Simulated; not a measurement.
# WSe₂: a line through an energy map, part 2 of 3

Aim: follow the energy of WSe₂ (P-3m1, No. 164; 12 atoms in the cell) along one coordinate, amplitude of mode 29 (241 cm⁻¹), with the other held at amplitude of mode 4 (2 cm⁻¹) = −0.12 Å.

DFT PBE, scalar-relativistic, plane waves, PAW.

### Step 8. Point (−0.12 Å, 0.000 Å)

File input.yaml:

```yaml
crystal:
  lattice:
    - [3.3204748274, 0.0, 0.0]
    - [-1.6602374137, 2.8756155532, 0.0]
    - [0.0, 0.0, 38.6329385217]
  atoms:
    - { symbol: W, position: [0.6814147754, 0.3333333333, 0.9016861834] }
    - { symbol: W, position: [0.6305316089, 0.3333333333, 0.2952336249] }
    - { symbol: W, position: [0.3694683911, 0.6666666667, 0.7047663751] }
    - { symbol: W, position: [0.3185852246, 0.6666666667, 0.0983138166] }
    - { symbol: Se, position: [0.3480706084, 0.6666666667, 0.9451315259] }
    - { symbol: Se, position: [0.2971939237, 0.6666666667, 0.3386744699] }
    - { symbol: Se, position: [0.7027972561, 0.3333333333, 0.7482128026] }
    - { symbol: Se, position: [0.6519076682, 0.3333333333, 0.1417590464] }
    - { symbol: Se, position: [0.3480923318, 0.6666666667, 0.8582409536] }
    - { symbol: Se, position: [0.2972027439, 0.6666666667, 0.2517871974] }
    - { symbol: Se, position: [0.7028060763, 0.3333333333, 0.6613255301] }
    - { symbol: Se, position: [0.6519293916, 0.3333333333, 0.0548684741] }
basis:
  ecutwfc: 420
kpoints:
  mp_grid: { grid: [9, 9, 1] }
hamiltonian:
  xc: pbe
  pseudopotentials: { kind: paw, paw: { folder: soft_1 } }
scf:
  occupations: { method: gaussian, width: 0.05 }
output:
  forces: true
  stress: true
  eigenvalues: true
```

Command:

```sh
$ dft run input.yaml --threads 4 --pin off --max-ram 8192MiB --backend cpu --events-out ev --progress --plain --runs-dir out
```

Standard output, shortened:

```text
Warning: RAYON_NUM_THREADS=4 ignored (pool sized by the plan → 4); use --threads N
[...]
Pseudopotentials: kind: paw
Pseudopotential: W, paw, valence charge 14, recommended cutoff 420 eV (normal), <dir>
Pseudopotential: Se, paw, valence charge 16, recommended cutoff 420 eV (normal), <dir>
Functional definition: PBE
[...]
Crystal: 12 atoms, lattice volume = 368.883 Å³
[...]
  atom   5  Se    -0.00003934     0.00001107    -0.00239838
  atom   6  Se     0.00008827     0.00000057    -0.00245313
  atom   7  Se    -0.00008994    -0.00000676    -0.00263828
  atom   8  Se     0.00004145    -0.00000449    -0.00223619
[...]
--- Stress (GPa, compression-positive) ---
        0.000762       0.000033       0.004549
        0.000033       0.000830       0.000001
        0.004549       0.000001      -0.010600
  P = ⅓ Tr σ = -0.0030 GPa (-0.030 kbar)
--- Band table (eV; the first three rows and the last of 41) ---
[...]
```

Wall time 17 s (4 threads of Intel Xeon Platinum 8488C (Sapphire Rapids), shared host); peak memory 1.9 GiB.

Energy on the map's scale: 0 meV.

### Step 9. Changed: ecutwfc left out

Changes to input.yaml since step 8:

```diff
@@ -18,4 +18,2 @@
     - { symbol: Se, position: [0.6519293916, 0.3333333333, 0.0548684741] }
-basis:
-  ecutwfc: 420
 kpoints:
@@ -29,3 +27,3 @@
   forces: true
+  eigenvalues: true
   stress: true
-  eigenvalues: true
```

Command:

```sh
$ dft run input.yaml --threads 4 --pin off --max-ram 8192MiB --backend cpu --events-out ev --progress --plain --runs-dir out
```

Standard output:

```text
Warning: RAYON_NUM_THREADS=4 ignored (pool sized by the plan → 4); use --threads N
Engine: dft, x86_64-unknown-linux-gnu
Pseudopotentials: kind: paw
Pseudopotential: W, paw, valence charge 14, recommended cutoff 420 eV (normal), <dir>
Pseudopotential: Se, paw, valence charge 16, recommended cutoff 420 eV (normal), <dir>
Functional definition: PBE
  parameter kappa = 0.804
  parameter beta = 0.06672455060314922
  exchange = pbe_x(kappa = kappa, mu = beta*pi^2/3)
  correlation = pbe_c(beta = beta)
Crystal: 12 atoms, lattice volume = 368.883 Å³
Basis set: ecut = 420 eV, 7317 PW (Γ), exchange–correlation on 48×48×540 points (8 copies of the dense FFT grid, shifted against one another)
Bands: 111, of which v1, the nominal top of the filled ones, is band 92 counted from 1 (91 counted from 0)
Symmetry: 2 space group operations
Space group: P-1 (ITA 2), of the structure as read, at distance tolerance 7.2e-5 Å
k-points: 41 of 81
Non-local potential: W, projectors of the file, l = 0: 3, l = 1: 2, l = 2: 2, l = 3: 1
Non-local potential: Se, projectors of the file, l = 0: 2, l = 1: 2, l = 2: 3, l = 3: 1
PAW form: soft (Blöchl's): semilocal exchange-correlation on the pseudo side does not see the compensation charge
PAW one-centre angular grid: W, 590 points (default); XC on 64 Gauss nodes
PAW one-centre angular grid: Se, 590 points (default); XC on 64 Gauss nodes
Initial density: superposition of atomic densities (neutral atoms: chi_scale 0, normalization atom)
Initial wavefunctions: pseudopotential atomic-orbital guess
Functional: x = pbe(κ = 0.804, μ = 0.2195149727645171), c = pbe(β = 0.06672455060314922)
iter 1 solved again at ethr=2.15e-3 eV; its pass at ethr=3.10e-3 eV (dr2=3.96e0 eV) is discarded
SCF iter   1: F=—  HF=-85304.234030 eV  |F-HF|=—  |Δ(HF+E_count)|=         —  Δρ=2.81e-2  dr2=4.03e0  ethr=2.15e-3  ⟨swp⟩=1.5  Hψ=21934  notcnv=0
preconditioner: auto → Resta (q_TF=auto, 2.430 Å⁻¹)  ε∞=4.5  [insulator: Δε(μ)=1.467 eV  Ē_g=8.818 eV  σ=0.050 eV  W_gap=1.00  n_scr=106 (ndim 8)  ℏωp=16.4 eV  f_vac=0.337  D(μ)=0.00/eV (n_scr^D=0)  ε∞_Penn≈4.5  vacuum switching on, ρ_ref=5.6e-3 e/Å³]
SCF iter   2: F=—  HF=-85303.420252 eV  |F-HF|=—  |Δ(HF+E_count)|=   8.14e-1  Δρ=1.52e-2  dr2=1.21e0  ethr=2.15e-3  ⟨swp⟩=2.7  Hψ=6271  notcnv=0
SCF iter   3: F=—  HF=-85303.145965 eV  |F-HF|=—  |Δ(HF+E_count)|=   2.74e-1  Δρ=4.39e-3  dr2=1.63e-1  ethr=6.56e-4  ⟨swp⟩=3.4  Hψ=6994  notcnv=0  defer=111
SCF iter   4: F=—  HF=-85303.118714 eV  |F-HF|=—  |Δ(HF+E_count)|=   2.73e-2  Δρ=1.60e-3  dr2=2.53e-2  ethr=8.86e-5  ⟨swp⟩=2.8  Hψ=9702  notcnv=0  defer=459
SCF iter   5: F=—  HF=-85303.120282 eV  |F-HF|=—  |Δ(HF+E_count)|=   1.57e-3  Δρ=5.39e-4  dr2=1.89e-3  ethr=1.38e-5  ⟨swp⟩=2.0  Hψ=5150  notcnv=0  defer=466
SCF iter   6: F=—  HF=-85303.121068 eV  |F-HF|=—  |Δ(HF+E_count)|=   7.85e-4  Δρ=2.01e-4  dr2=2.82e-4  ethr=1.03e-6  ⟨swp⟩=2.0  Hψ=7634  notcnv=0  defer=348
automatic band count: iteration 6 solves 108 bands in place of 111: the levels show a gap, and the empty bands left out lie too high to hold charge; the band table lists the bands solved (type scf.n_extra_bands for more)
SCF iter   7: F=—  HF=-85303.121166 eV  |F-HF|=—  |Δ(HF+E_count)|=   9.81e-5  Δρ=5.64e-5  dr2=1.87e-5  ethr=1.53e-7  ⟨swp⟩=2.0  Hψ=7450  notcnv=0  defer=348
SCF iter   8: F=—  HF=-85303.121038 eV  |F-HF|=—  |Δ(HF+E_count)|=   1.28e-4  Δρ=3.05e-5  dr2=3.02e-5  ethr=1.02e-8  ⟨swp⟩=2.7  Hψ=7693  notcnv=0  defer=348
SCF iter   9: F=—  HF=-85303.121036 eV  |F-HF|=—  |Δ(HF+E_count)|=   1.43e-6  Δρ=1.04e-5  dr2=2.10e-6  ethr=1.02e-8  ⟨swp⟩=2.0  Hψ=5084  notcnv=0  defer=348
SCF iter  10: F=-85303.121037 eV  HF=-85303.121037 eV  |F-HF|=1.86e-8  |Δ(HF+E_count)|=   3.43e-7  Δρ=3.45e-6  dr2=7.09e-8  ethr=5.43e-11  ⟨swp⟩=9.7  Hψ=22198  notcnv=0
SCF 1 converged in 10 iterations: F = -85303.121037 eV  dr2 = 7.09e-8
SCF converged after 10 iterations
Free energy (F): -85303.121037 eV
Harris-Foulkes:  -85303.121037 eV  (|F-HF|=1.86e-8)
Internal energy: -85303.121037 eV  (E = F + TS)
E sigma→0 (E₀):  -85303.121037 eV
Fermi energy:    7.141329 eV
--- Per-component energies (eV) ---
  E_band       = -4519.272323
  E_kinetic    = 2571.361379
  E_local      = -137683.209484  (includes V_loc(G=0)·N_el)
  E_nonlocal   = -2934.902716
  E_hartree    = 68663.962103
  E_xc         = -1751.886397
  E_vxc        = -1649.120157  (∫ρ·V_xc dr)
  E_paw        = -51350.236349  (= ΣΔE_a)
  E_vpaw       = -2151.339765  (= ΣTr[D̂ρ^β])
  E_aug_tail   = -0.002361  (compensation charges beyond the density's cutoff)
  E_ewald      = 37181.792787
  E_smearing   = -0.000000  (= −TS)
  E_closure    = -0.000000  (closes the sum)
  Σ components = -85303.121037   (vs F -85303.121037, Δ=0.00e0)
--- Forces (eV/Å), atoms counted from 1 ---
  atom   1  W     -0.00009015     0.00002059    -0.00007885
  atom   2  W      0.00022162     0.00000701     0.00014852
  atom   3  W     -0.00022162    -0.00000701    -0.00014852
  atom   4  W      0.00009015    -0.00002059     0.00007885
  atom   5  Se    -0.00003934     0.00001107    -0.00239838
  atom   6  Se     0.00008827     0.00000057    -0.00245313
  atom   7  Se    -0.00008994    -0.00000676    -0.00263828
  atom   8  Se     0.00004145    -0.00000449    -0.00223619
  atom   9  Se    -0.00004145     0.00000449     0.00223619
  atom  10  Se     0.00008994     0.00000676     0.00263828
  atom  11  Se    -0.00008827    -0.00000057     0.00245313
  atom  12  Se     0.00003934    -0.00001107     0.00239838
  max |Σ_I F_I| component: 1.30e-18 eV/Å
--- Stress (GPa, compression-positive) ---
        0.000762       0.000033       0.004549
        0.000033       0.000830       0.000001
        0.004549       0.000001      -0.010600
  P = ⅓ Tr σ = -0.0030 GPa (-0.030 kbar)
--- Band table (eV; the first three rows and the last of 41) ---
  k-point 0: bands = ["-67.6699", "-67.6699", "-67.6698", "-67.6698", "-41.1759", "-41.1759", "-41.1759", "-41.1759", "-41.1754", "-41.1754", "-41.1753", "-41.1753", "-41.1752", "-41.1752", "-41.1752", "-41.1752", "-41.1745", "-41.1745", "-41.1745", "-41.1745", "-41.1436", "-41.1436", "-41.1436", "-41.1436", "-41.1428", "-41.1428", "-41.1428", "-41.1428", "-41.1425", "-41.1425", "-41.1425", "-41.1425", "-41.1414", "-41.1414", "-41.1414", "-41.1414", "-41.1305", "-41.1305", "-41.1296", "-41.1296", "-41.1285", "-41.1285", "-41.1274", "-41.1274", "-31.9021", "-31.9021", "-31.9019", "-31.9019", "-31.7951", "-31.7951", "-31.7951", "-31.7951", "-31.7950", "-31.7950", "-31.7950", "-31.7950", "-8.3446", "-8.3378", "-8.3300", "-8.3236", "-7.1225", "-7.1101", "-7.0958", "-7.0845", "0.1355", "0.1933", "0.2640", "0.3233", "3.8912", "4.0210", "4.0210", "4.0213", "4.0215", "4.0217", "4.0219", "4.0221", "4.0221", "4.0746", "4.3148", "4.5364", "5.1232", "5.1233", "5.1243", "5.1245", "5.1256", "5.1258", "5.1267", "5.1267", "5.8714", "6.0043", "6.1449", "6.2450", "9.2517", "9.2521", "9.2528", "9.2543", "9.2550", "9.2559", "9.2565", "9.2566", "9.4089", "9.4091", "9.4139", "9.4153", "9.4202", "9.4215", "9.4256", "9.4257"]
  k-point 1: bands = ["-67.6689", "-67.6689", "-67.6688", "-67.6688", "-41.1758", "-41.1758", "-41.1754", "-41.1754", "-41.1754", "-41.1754", "-41.1751", "-41.1751", "-41.1749", "-41.1749", "-41.1747", "-41.1747", "-41.1745", "-41.1745", "-41.1740", "-41.1740", "-41.1437", "-41.1437", "-41.1437", "-41.1437", "-41.1429", "-41.1429", "-41.1429", "-41.1429", "-41.1428", "-41.1428", "-41.1425", "-41.1425", "-41.1417", "-41.1417", "-41.1414", "-41.1414", "-41.1303", "-41.1303", "-41.1294", "-41.1294", "-41.1283", "-41.1283", "-41.1272", "-41.1272", "-31.8971", "-31.8970", "-31.8969", "-31.8969", "-31.8200", "-31.8200", "-31.8199", "-31.8199", "-31.8009", "-31.8009", "-31.8008", "-31.8008", "-8.1674", "-8.1607", "-8.1529", "-8.1466", "-7.0324", "-7.0206", "-7.0071", "-6.9963", "0.3644", "0.4220", "0.4927", "0.5522", "3.4938", "3.4947", "3.4957", "3.4965", "3.6070", "3.7355", "3.8856", "4.0029", "4.1914", "4.1921", "4.1929", "4.1934", "4.8323", "4.8338", "4.8354", "4.8366", "5.0751", "5.1146", "5.1831", "5.2668", "5.8453", "5.9456", "6.0451", "6.1123", "8.6912", "8.7453", "8.8152", "8.8811", "8.9017", "8.9615", "8.9731", "8.9794", "9.1871", "9.1942", "9.2024", "9.2089", "9.5452", "9.5496", "9.5544", "9.5579"]
  k-point 2: bands = ["-67.6663", "-67.6663", "-67.6662", "-67.6662", "-41.1757", "-41.1757", "-41.1755", "-41.1755", "-41.1751", "-41.1751", "-41.1746", "-41.1746", "-41.1742", "-41.1742", "-41.1738", "-41.1738", "-41.1735", "-41.1735", "-41.1729", "-41.1729", "-41.1439", "-41.1439", "-41.1439", "-41.1439", "-41.1435", "-41.1435", "-41.1432", "-41.1432", "-41.1431", "-41.1431", "-41.1426", "-41.1426", "-41.1423", "-41.1423", "-41.1416", "-41.1416", "-41.1298", "-41.1298", "-41.1289", "-41.1289", "-41.1277", "-41.1277", "-41.1266", "-41.1266", "-31.8843", "-31.8843", "-31.8841", "-31.8841", "-31.8825", "-31.8825", "-31.8824", "-31.8824", "-31.8156", "-31.8156", "-31.8154", "-31.8154", "-7.6794", "-7.6729", "-7.6655", "-7.6596", "-6.7863", "-6.7763", "-6.7649", "-6.7558", "0.9472", "1.0012", "1.0679", "1.1243", "2.3817", "2.3856", "2.3905", "2.3949", "2.9216", "2.9813", "3.0452", "3.0918", "4.2438", "4.2457", "4.2479", "4.2496", "4.6284", "4.6301", "4.6321", "4.6336", "4.6969", "4.7650", "4.8579", "4.9441", "5.5448", "5.5717", "5.5975", "5.6140", "8.1125", "8.2168", "8.3570", "8.4942", "8.7844", "8.7922", "8.8014", "8.8087", "8.8705", "8.9635", "9.0640", "9.1388", "10.0904", "10.1003", "10.1116", "10.1204"]
  k-point 40: bands = ["-67.6619", "-67.6619", "-67.6617", "-67.6617", "-41.1757", "-41.1757", "-41.1750", "-41.1750", "-41.1749", "-41.1749", "-41.1741", "-41.1741", "-41.1724", "-41.1724", "-41.1721", "-41.1721", "-41.1718", "-41.1718", "-41.1712", "-41.1712", "-41.1446", "-41.1446", "-41.1445", "-41.1445", "-41.1440", "-41.1440", "-41.1438", "-41.1438", "-41.1435", "-41.1435", "-41.1430", "-41.1430", "-41.1428", "-41.1428", "-41.1419", "-41.1419", "-41.1289", "-41.1289", "-41.1280", "-41.1280", "-41.1267", "-41.1267", "-41.1256", "-41.1256", "-31.9758", "-31.9758", "-31.9757", "-31.9757", "-31.8625", "-31.8625", "-31.8623", "-31.8623", "-31.8525", "-31.8525", "-31.8523", "-31.8523", "-6.6503", "-6.6457", "-6.6411", "-6.6371", "-6.2815", "-6.2761", "-6.2707", "-6.2662", "0.6415", "0.6510", "0.6619", "0.6708", "1.6437", "1.6502", "1.6601", "1.6674", "2.1238", "2.1625", "2.2014", "2.2374", "3.2074", "3.2281", "3.2492", "3.2662", "4.2902", "4.2938", "4.3024", "4.3082", "4.4249", "4.4425", "4.4719", "4.4876", "5.6617", "5.6667", "5.6753", "5.6791", "8.3314", "8.3968", "8.4789", "8.5483", "8.9058", "8.9090", "8.9174", "8.9284", "9.5019", "9.5955", "9.7007", "9.7829", "10.4624", "10.5252", "10.6176", "10.6995"]
```

Run time: 17 s. Hardware: 4 threads of Intel Xeon Platinum 8488C (Sapphire Rapids), shared host; peak memory 1.9 GiB.

```tsv
run	ending	energy change	pressure (GPa)	gap (eV)	force (eV/Å)	cycles	time
step 8	converged	0	0.0	1.53	0.00	10	17 s
variant	converged	0.0 meV/atom	0.0	1.53	0.00	10	17 s
```

The changed keys (ecutwfc) make no visible difference here (energy 0.0 meV/atom).

### Step 10. The run at (−0.12 Å, 0.033 Å)

File input.yaml:

```yaml
crystal:
  lattice:
    - [3.3204748274, 0.0, 0.0]
    - [-1.6602374137, 2.8756155532, 0.0]
    - [0.0, 0.0, 38.6329385217]
  atoms:
    - { symbol: W, position: [0.6814147754, 0.3333333333, 0.9016860011] }
    - { symbol: W, position: [0.6305316089, 0.3333333333, 0.2952336265] }
    - { symbol: W, position: [0.3694683911, 0.6666666667, 0.7047664438] }
    - { symbol: W, position: [0.3185852246, 0.6666666667, 0.0983137428] }
    - { symbol: Se, position: [0.3480706084, 0.6666666667, 0.9459753654] }
    - { symbol: Se, position: [0.2971939237, 0.6666666667, 0.3386744408] }
    - { symbol: Se, position: [0.7027972561, 0.3333333333, 0.7482128932] }
    - { symbol: Se, position: [0.6519076682, 0.3333333333, 0.1417589636] }
    - { symbol: Se, position: [0.3480923318, 0.6666666667, 0.8573975593] }
    - { symbol: Se, position: [0.2972027439, 0.6666666667, 0.2517872226] }
    - { symbol: Se, position: [0.7028060763, 0.3333333333, 0.6613255836] }
    - { symbol: Se, position: [0.6519293916, 0.3333333333, 0.0548684041] }
basis:
  ecutwfc: 420
kpoints:
  mp_grid: { grid: [9, 9, 1] }
hamiltonian:
  xc: pbe
  pseudopotentials: { kind: paw, paw: { folder: soft_1 } }
scf:
  occupations: { method: gaussian, width: 0.05 }
output:
  forces: true
  stress: true
  eigenvalues: true
```

Command:

```sh
$ dft run input.yaml --threads 4 --pin off --max-ram 8192MiB --backend cpu --events-out ev --progress --plain --runs-dir out
```

Standard output, shortened:

```text
[...]
SCF converged after 11 iterations
Free energy (F): -85303.103418 eV
[...]
E sigma→0 (E₀):  -85303.103418 eV
Fermi energy:    7.156099 eV
[...]
--- Forces (eV/Å), atoms counted from 1 ---
  atom   1  W     -0.00009940     0.00002223     0.00032716
  atom   2  W      0.00022151     0.00000699     0.00013019
  atom   3  W     -0.00023361    -0.00000742    -0.00023950
[...]
  atom   5  Se    -0.00009200     0.00001260    -0.53076867
  atom   6  Se     0.00008834     0.00000068    -0.00242255
  atom   7  Se    -0.00011595    -0.00000763    -0.00270564
  atom   8  Se     0.00003991    -0.00000483    -0.00221977
[...]
--- Stress (GPa, compression-positive) ---
       -0.277257       0.000030       0.004714
        0.000030      -0.277185      -0.000001
        0.004714      -0.000001      -0.794349
  P = ⅓ Tr σ = -0.4496 GPa (-4.496 kbar)
--- Band table (eV; the first three rows and the last of 41) ---
[...]
```

Wall time 28 s (4 threads of Intel Xeon Platinum 8488C (Sapphire Rapids), shared host); peak memory 1.8 GiB.

On the map this point reads 18 meV.

[end of part 2 of 3]
